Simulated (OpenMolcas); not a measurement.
# Nb³⁺ among point charges: CASSCF and CASPT2 levels and susceptibility

How does a field of 6 point charges split the states of Nb³⁺, and what χT follows?

The numbers are computed with OpenMolcas 26.06 (state-averaged CASSCF and CASPT2, spin-orbit coupling by RASSI with atomic mean-field integrals), except any that are marked as measured or tabulated.

### Step 1. The system

```
Species                           : Nb³⁺ (niobium, Z = 41, 38 electrons)
Basis                             : ANO-RCC-VDZP [6s5p3d1f], 43 functions
Scalar Hamiltonian                : DKH2, point nucleus
Inactive shells                   : 1s 2s 2p 3s 3p 3d 4s 4p
Active space                      : 2 electrons in 5 orbitals (4d)
Some configurations of this space : 4d2
Orbitals                          : optimised for each spin and parity, averaged over all roots
```

The outer shells:

4d2
```
4d [↑ ][↑ ][  ][  ][  ]
```

The ion sits among 6 point charges of -0.98 e arranged as a trigonal antiprism (D3d), 2.11 Å from the ion, with a polar angle of 61.9° against the regular 54.74°.

The work runs as a chain of OpenMolcas steps in one folder; each step below is one input file. Labels, J, g values, rates, χT and fits are worked out afterwards by a script from the matrices that RASSI stores. The input lists half of the charges; inversion (Group=XYZ) makes the rest.

### Step 2. GATEWAY and SEWARD: basis and integrals

a.inp reads:

```
&GATEWAY
Coord
1

Nb 0.0 0.0 0.0
Basis=ANO-RCC-VDZP
Group=XYZ
NoMove
AngMom=0.0 0.0 0.0
AMFI
XField
3 Angstrom 0
0.000000 1.860441 0.995419 -0.980000
1.611189 -0.930221 0.995419 -0.980000
1.611189 0.930221 -0.995419 -0.980000
&SEWARD
```

Run with:

```
$ OMP_NUM_THREADS=1 MOLCAS_MEM=1689 MOLCAS_PROJECT=a pymolcas a.inp > a.log
```

The log of the run:

```text
Basis set label: NB.ANO-RCC...6S5P3D1F.

      Electronic valence basis set:
      ------------------
      Associated Effective Charge  41.000000 au
      Associated Actual Charge     41.000000 au
      Nuclear Model: Point charge

      Shell  nPrim  nBasis  Cartesian Spherical Contaminant
         s      21       6        X
         p      18       5        X
         d      13       3                 X
         f       6       1                 X
                  Relativistic Douglas-Kroll-Hess integrals:
                    - DKH order of Hamiltonian: 2
                    - DKH order of Properties : 0
                  Atomic mean-field integrals
```

### Step 3. CASSCF: triplets of even parity, 10 roots

a.inp reads:

```
&RASSCF
FileOrb=start.orb
Symmetry=1
Spin=3
nActEl=2 0 0
Inactive=9 9
Ras2=5 0
CIRoot=10 10 1
SDav=10
CIMx=300
Iter=120 100
PrWF=0.3
OrbListing=Nothing
MaxOrb=0
>>> COPY $Project.JobIph JOB001
```

start.orb holds the contracted functions of the basis, ordered by shell, or the orbitals of the step before.

The log of the run (excerpt; [...] marks lines left out):

```text
[...]
      Number of active orbitals                  5
[...]
      Spin quantum number                      1.0
[...]
      Active orbitals                            5   0
[...]
      Number of CSFs                            10
      Number of root(s) required                10
[...]
      Convergence after 10 iterations
[...]
      Natural orbitals and occupation numbers for root  1
      sym 1:   0.965298  -0.000000   0.965298   0.034702   0.034702
      Natural orbitals and occupation numbers for root  2
      sym 1:   0.034702  -0.000000   0.965298   0.034702   0.965298
      Natural orbitals and occupation numbers for root  3
      sym 1:   0.000073   0.000073   0.000000   0.999927   0.999927
::    RASSCF root number  1 Total energy:  -3819.65891578
::    RASSCF root number  2 Total energy:  -3819.65891577
::    RASSCF root number  3 Total energy:  -3819.65574054
[...]
::    RASSCF root number  7 Total energy:  -3819.60088732
::    RASSCF root number  8 Total energy:  -3819.58529511
::    RASSCF root number  9 Total energy:  -3819.58529508
::    RASSCF root number 10 Total energy:  -3819.55486279
```

### Step 4. CASSCF: singlets of even parity, 15 roots

a.inp reads:

```
&RASSCF
FileOrb=start.orb
Symmetry=1
Spin=1
nActEl=2 0 0
Inactive=9 9
Ras2=5 0
CIRoot=15 15 1
SDav=15
CIMx=300
Iter=120 100
PrWF=0.3
OrbListing=Nothing
MaxOrb=0
>>> COPY $Project.JobIph JOB002
```

Run with:

```
$ OMP_NUM_THREADS=1 MOLCAS_MEM=1689 MOLCAS_PROJECT=a pymolcas a.inp > a.log
```

The log of the run (excerpt; [...] marks lines left out):

```text
[...]
      Number of active orbitals                  5
[...]
      Spin quantum number                      0.0
[...]
      Active orbitals                            5   0
[...]
      Number of CSFs                            15
      Number of root(s) required                15
[...]
      Convergence after  9 iterations
[...]
      Natural orbitals and occupation numbers for root  1
      sym 1:   0.114958   0.114960   1.752623   0.008730   0.008730
      Natural orbitals and occupation numbers for root  2
      sym 1:   0.954312   0.000000   0.953531   0.045998   0.046159
      Natural orbitals and occupation numbers for root  3
      sym 1:   0.000182   1.166089   0.664362   0.150639   0.018728
::    RASSCF root number  1 Total energy:  -3819.61592160
::    RASSCF root number  2 Total energy:  -3819.61504640
::    RASSCF root number  3 Total energy:  -3819.61504639
[...]
::    RASSCF root number 12 Total energy:  -3819.55282611
::    RASSCF root number 13 Total energy:  -3819.52333763
::    RASSCF root number 14 Total energy:  -3819.52333763
::    RASSCF root number 15 Total energy:  -3819.44822233
```

### Step 5. RASSI: spin-orbit coupling between the states

a.inp reads:

```
&RASSI
NrOfJobIphs=2 10 15
1 2 3 4 5 6 7 8 9 10
1 2 3 4 5 6 7 8 9 10 11 12 13 14 15
IphNames
JOB001
JOB002
EJob
SpinOrbit
DIPRint=1.0
SOCoupling=1000.0
Subsets=2
Property=9
'ANGMOM' 1 'ANGMOM' 2 'ANGMOM' 3 'MLTPL  1' 1 'MLTPL  1' 2 'MLTPL  1' 3
'AMFI' 1 'AMFI' 2 'AMFI' 3
SOProperty=3
'ANGMOM' 1 'ANGMOM' 2 'ANGMOM' 3
```

The log of the run (excerpt; [...] marks lines left out):

```text
SPIN-FREE ENERGIES:
  (Shifted by EMIN (a.u.) =      -3819.6589157801)
 SF State       Relative EMIN(au)   Rel lowest level(eV)    D:o, cm**(-1)      L_eff
     1             0.0000000000        0.0000000000              0.0000         2.8
     2             0.0000000112        0.0000003061              0.0025         2.8
     3             0.0031752392        0.0864026598            696.8844         3.0
     4             0.0270098174        0.7349745729           5927.9697         2.9
     5             0.0270098282        0.7349748686           5927.9721         2.9
     6             0.0376061605        1.0233157574           8253.5982         3.0
    11             0.0429941820        1.1699312928           9436.1322         3.2
    12             0.0438693767        1.1937465527           9628.2153         2.9
    13             0.0438693917        1.1937469615           9628.2186         2.9
    14             0.0545554831        1.4845303222          11973.5445         2.7
[...]
Eigenvalues of complex Hamiltonian:
   -----------------------------------
  (Shifted by EMIN (a.u.) =      -3819.6589157801)
 SO State       Relative EMIN(au)   Rel lowest level(eV)    D:o, cm**(-1)     J-value
     1            -0.0021256791        0.0000000000              0.0000         1.8
     2            -0.0020741457        0.0014022958             11.3103         2.1
     3            -0.0020741397        0.0014024593             11.3116         2.1
     4            -0.0014842420        0.0174543933            140.7792         2.4
     5            -0.0014842407        0.0174544285            140.7795         2.4
     6             0.0006241113        0.0748256091            603.5092         2.6
     7             0.0041336658        0.1703254514           1373.7674         3.0
     8             0.0041336692        0.1703255459           1373.7682         3.0
     9             0.0055186601        0.2080130665           1677.7385         3.3
    10             0.0263231459        0.7741319648           6243.7954         2.8
    11             0.0263231517        0.7741321229           6243.7967         2.8
[...]
```

Time for these steps: 4.6 s (1 thread of Arm Neoverse V2, shared host).

Spin-free states, with their symmetry labels:

```csv
state,degeneracy,E (cm-1),free-ion L (%)
3E,2,0,F (90)
3A2,1,697,F (100)
3E,2,5928,F (98)
3A1,1,8254,F (100)
1A1,1,9436,G (57)
1E,2,9628,D (63)
1E,2,11974,D (71)
3A2,1,12736,F (87)
3E,2,16158,P (87)
1E,2,17866,G (80)
1A1,1,19355,D (49)
1A1,1,21715,G (86)
1E,2,21912,G (77)
3A2,1,22837,P (87)
1A2,1,23284,G (100)
1E,2,29756,G (77)
1A1,1,46242,S (86)
```

With spin-orbit coupling:

```tsv
E (cm-1)	Degeneracy	Label	2S+1	g
0.0	1	A1	3	
11.3	2	E	3	0.00 0.00 0.25
140.8	2	E	3	0.00 0.00 2.24
603.5	1	A2	3	
1374	2	E	3	0.00 0.00 2.24
1678	1	A1	3	
6244	2	E	3	0.00 0.00 0.98
6353	1	A1	3	
6398	2	E	3	0.00 0.00 3.38
6476	1	A2	3	
8588	2	E	3	0.00 0.00 2.96
8791	1	A2	3	
10028	1	A1	1	
10235	2	E	1	0.00 0.00 1.75
12263	2	E	1	0.00 0.00 1.49
13278	1	A1	3	
13480	2	E	3	0.00 0.00 4.43
16196	1	A1	3	
16312	1	A2	3	
16634	2	E	3	0.00 0.00 1.44
16926	2	E	3	0.00 0.00 4.97
18496	2	E	1	0.00 0.00 0.46
19819	1	A1	1	
22093	1	A1	1
```

Principal g values are given for doublets only; a zero marks a field direction without first-order Zeeman splitting.

Powder χT (cm³ K/mol): 0.00 at 2 K, 0.01 at 5 K, 0.02 at 10 K, 0.03 at 20 K, 0.08 at 50 K, 0.16 at 100 K, 0.24 at 150 K, 0.30 at 200 K, 0.36 at 250 K, 0.41 at 300 K.

Orbitals of the lowest block (energies include the constant potential of the surroundings):

```csv
shell,space,energy (hartree),mean occupation,⟨r²⟩ (bohr²)
1s,inactive,-700.9246,2.000,0.00172
2s,inactive,-100.5055,2.000,0.0292
2p,inactive,-89.5214,6.000,0.0231
3s,inactive,-17.6887,2.000,0.222
3p,inactive,-13.9883,6.000,0.228
3d,inactive,-7.9195,10.000,0.224
4s,inactive,-2.3316,2.000,1.52
4p,inactive,-1.2363,6.000,1.86
4d,RAS2,,2.000,3.63
```

### Step 6. CASPT2: IPEA 0.25, imaginary shift 0.1 (closed shells correlated: 4s 4p)

a.inp reads:

```
>>> COPY JOB001 $Project.JobIph
&CASPT2
Multistate=10 1 2 3 4 5 6 7 8 9 10
NoMult
Frozen=8 6
IPEA=0.25
Imaginary=0.1
MaxIter=60
WThr=0.0 0.3 0.05
PrWF=0.5
NoMix
>>> COPY JOB002 $Project.JobIph
&CASPT2
Multistate=15 1 2 3 4 5 6 7 8 9 10 11 12 13 14 15
NoMult
Frozen=8 6
IPEA=0.25
Imaginary=0.1
MaxIter=60
WThr=0.0 0.3 0.05
PrWF=0.5
NoMix
```

The log of the run:

```text
Orbital specifications:
      -----------------------

      Symmetry species                           1   2
                                                ag  au
      Frozen orbitals                            8   6
      Inactive orbitals                          1   3
      Active orbitals                            5   0
      Secondary orbitals                         7  13
      Deleted orbitals                           0   0
      Number of basis functions                 21  22
Type of calculation                        SS-CASPT2
      Fock operator                              state-specific
      IPEA shift                                 0.25
      Real shift                                 0.00
      Imaginary shift                            0.10
      The input orbitals will be transformed to quasi-canonical
Reference energy:       -3819.6589157801
      E2 (Non-variational):      -0.1711633098
      Shift correction:          -0.0001229219
      E2 (Variational):          -0.1712862317
      Total energy:           -3819.8302020118
      Residual norm:              0.0000001915
      Reference weight:           0.95853
      Contributions to the CASPT2 correlation energy
      Active & Virtual Only:         -0.0044676531
      One Inactive Excited:          -0.0609599340
      Two Inactive Excited:          -0.1057357227
Reference energy:       -3819.6589157688
      E2 (Non-variational):      -0.1714762386
      Shift correction:          -0.0001232515
      E2 (Variational):          -0.1715994901
      Total energy:           -3819.8305152589
      Residual norm:              0.0000001767
      Reference weight:           0.95838
      Contributions to the CASPT2 correlation energy
      Active & Virtual Only:         -0.0044230023
      One Inactive Excited:          -0.0613144265
      Two Inactive Excited:          -0.1057388098
::    CASPT2 Root  1     Total energy:  -3819.83020201
::    CASPT2 Root  2     Total energy:  -3819.83051526
::    CASPT2 Root  3     Total energy:  -3819.82518367
::    CASPT2 Root  4     Total energy:  -3819.80258357
::    CASPT2 Root  5     Total energy:  -3819.80217109
::    CASPT2 Root  6     Total energy:  -3819.79213090
::    CASPT2 Root  7     Total energy:  -3819.77091206
::    CASPT2 Root  8     Total energy:  -3819.76445323
::    CASPT2 Root  9     Total energy:  -3819.76468542
::    CASPT2 Root 10     Total energy:  -3819.73168944
Orbital specifications:
      -----------------------

      Symmetry species                           1   2
                                                ag  au
      Frozen orbitals                            8   6
      Inactive orbitals                          1   3
      Active orbitals                            5   0
      Secondary orbitals                         7  13
      Deleted orbitals                           0   0
      Number of basis functions                 21  22
Type of calculation                        SS-CASPT2
      Fock operator                              state-specific
      IPEA shift                                 0.25
      Real shift                                 0.00
      Imaginary shift                            0.10
      The input orbitals will be transformed to quasi-canonical
Reference energy:       -3819.6159215981
      E2 (Non-variational):      -0.1761553882
      Shift correction:          -0.0001637711
      E2 (Variational):          -0.1763191593
      Total energy:           -3819.7922407574
      Residual norm:              0.0000000473
      Reference weight:           0.95596
      Contributions to the CASPT2 correlation energy
      Active & Virtual Only:         -0.0090213621
      One Inactive Excited:          -0.0596057214
      Two Inactive Excited:          -0.1075283047
Reference energy:       -3819.6150464034
      E2 (Non-variational):      -0.1780945310
      Shift correction:          -0.0001930253
      E2 (Variational):          -0.1782875562
      Total energy:           -3819.7933339596
      Residual norm:              0.0000001263
      Reference weight:           0.95423
      Contributions to the CASPT2 correlation energy
      Active & Virtual Only:         -0.0085746862
      One Inactive Excited:          -0.0612498296
      Two Inactive Excited:          -0.1082700152
::    CASPT2 Root  1     Total energy:  -3819.79224076
::    CASPT2 Root  2     Total energy:  -3819.79333396
::    CASPT2 Root  3     Total energy:  -3819.79332534
::    CASPT2 Root  4     Total energy:  -3819.78417612
::    CASPT2 Root  5     Total energy:  -3819.78425669
::    CASPT2 Root  6     Total energy:  -3819.75565668
::    CASPT2 Root  7     Total energy:  -3819.75568066
::    CASPT2 Root  8     Total energy:  -3819.75189984
::    CASPT2 Root  9     Total energy:  -3819.74119651
::    CASPT2 Root 10     Total energy:  -3819.73895923
::    CASPT2 Root 11     Total energy:  -3819.73887275
::    CASPT2 Root 12     Total energy:  -3819.73145549
::    CASPT2 Root 13     Total energy:  -3819.69978633
::    CASPT2 Root 14     Total energy:  -3819.69992040
::    CASPT2 Root 15     Total energy:  -3819.64510958
```

This run took 1.5 s in all on 1 thread of Arm Neoverse V2, shared host.

SS-CASPT2: lowest energy less the reference's lowest, -0.1714 hartree; reference weights 0.942 to 0.959.

Spin-free states, with their symmetry labels:

```csv
state,degeneracy,E (cm-1),free-ion L (%)
3E,2,0,F (90)
3A2,1,1136,F (100)
3E,2,6141,F (98)
1E,2,8127,D (63)
1A1,1,8366,G (57)
3A1,1,8390,F (100)
1E,2,10127,D (71)
3A2,1,13047,F (87)
3E,2,14439,P (87)
1E,2,16393,G (80)
1A1,1,17220,D (49)
1A1,1,19569,G (86)
1E,2,20069,G (77)
3A2,1,21655,P (87)
1A2,1,21707,G (100)
1E,2,28643,G (77)
1A1,1,40657,S (86)
```

With spin-orbit coupling:

| E (cm-1) | Degeneracy | Label | 2S+1 | g |
| --- | --- | --- | --- | --- |
| 0 | 2 | E | 3 | 0.00 0.00 1.03 |
| 61 | 1 | A1 | 3 |  |
| 110 | 2 | E | 3 | 0.00 0.00 1.89 |
| 550 | 1 | A2 | 3 |  |
| 1670 | 2 | E | 3 | 0.00 0.00 2.62 |
| 1930 | 1 | A1 | 3 |  |
| 6320 | 2 | E | 3 | 0.00 0.00 0.90 |
| 6450 | 1 | A1 | 3 |  |
| 6540 | 2 | E | 3 | 0.00 0.00 3.46 |
| 6630 | 1 | A2 | 3 |  |
| 8360 | 2 | E | 3 | 0.00 0.00 0.38 |
| 8870 | 1 | A2 | 3 |  |
| 8970 | 1 | A1 | 1 |  |
| 9030 | 2 | E | 3 | 0.00 0.00 0.78 |
| 10520 | 2 | E | 1 | 0.00 0.00 0.97 |
| 13510 | 1 | A1 | 3 |  |
| 13600 | 2 | E | 3 | 0.00 0.00 5.02 |
| 14410 | 1 | A1 | 3 |  |
| 14540 | 1 | A2 | 3 |  |
| 14870 | 2 | E | 3 | 0.00 0.00 1.54 |
| 15160 | 2 | E | 3 | 0.00 0.00 5.16 |
| 16960 | 2 | E | 1 | 0.00 0.00 0.35 |
| 17670 | 1 | A1 | 1 |  |
| 19940 | 1 | A1 | 1 |  |

Powder χT (cm³ K/mol): 0.04 at 2 K, 0.05 at 5 K, 0.06 at 10 K, 0.08 at 20 K, 0.15 at 50 K, 0.24 at 100 K, 0.31 at 150 K, 0.37 at 200 K, 0.42 at 250 K, 0.47 at 300 K.

### Step 7. The methods side by side

A. CASSCF
B. SS-CASPT2, IPEA 0.25, imaginary shift 0.1 (closed shells correlated: 4s 4p)

```csv
method,ground state,first state of that spin (cm-1),first gap with spin-orbit (cm-1),χT at 300 K
A,3E,3A2 696.9,11.3,0.41
B,3E,3A2 1136,60.9,0.47
```

### Step 8. What came out

```
                                            quantity                                                                        value
                                              method  SS-CASPT2, IPEA 0.25, imaginary shift 0.1 (closed shells correlated: 4s 4p)
                              spin-free ground state                                               3E, 2-fold in its orbital part
first state of the same spin within the active space                                                             3A2 at 1140 cm⁻¹
                                        lowest level                                               2-fold E, g = 0.00, 0.00, 1.03
                                          next level                                                                    60.9 cm⁻¹
                                         χT at 300 K                                                               0.47 cm³ K/mol
                           effective moment at 300 K                                                                      1.93 μB
```

Cost by method:

```csv
method,time of its own steps,time with the reference
A. CASSCF,4.6 s,4.6 s
"B. SS-CASPT2, IPEA 0.25, imaginary shift 0.1, +4s 4p",1.5 s,6.1 s
```

Times are of one thread on a shared host.

What this shows: The spin-free ground state (3E) comes to 90 % from free-ion F terms and keeps the highest spin of the shell. χT at 300 K is 0.47, against 1.00 cm³ K/mol for the spin alone, so spin-orbit coupling lowers it. CASPT2 does not keep the components of a term degenerate, and the means are used. The field of point charges can differ much from that of real complexes. Point charges carry no covalency, so the field is a model and not that of real ligands.
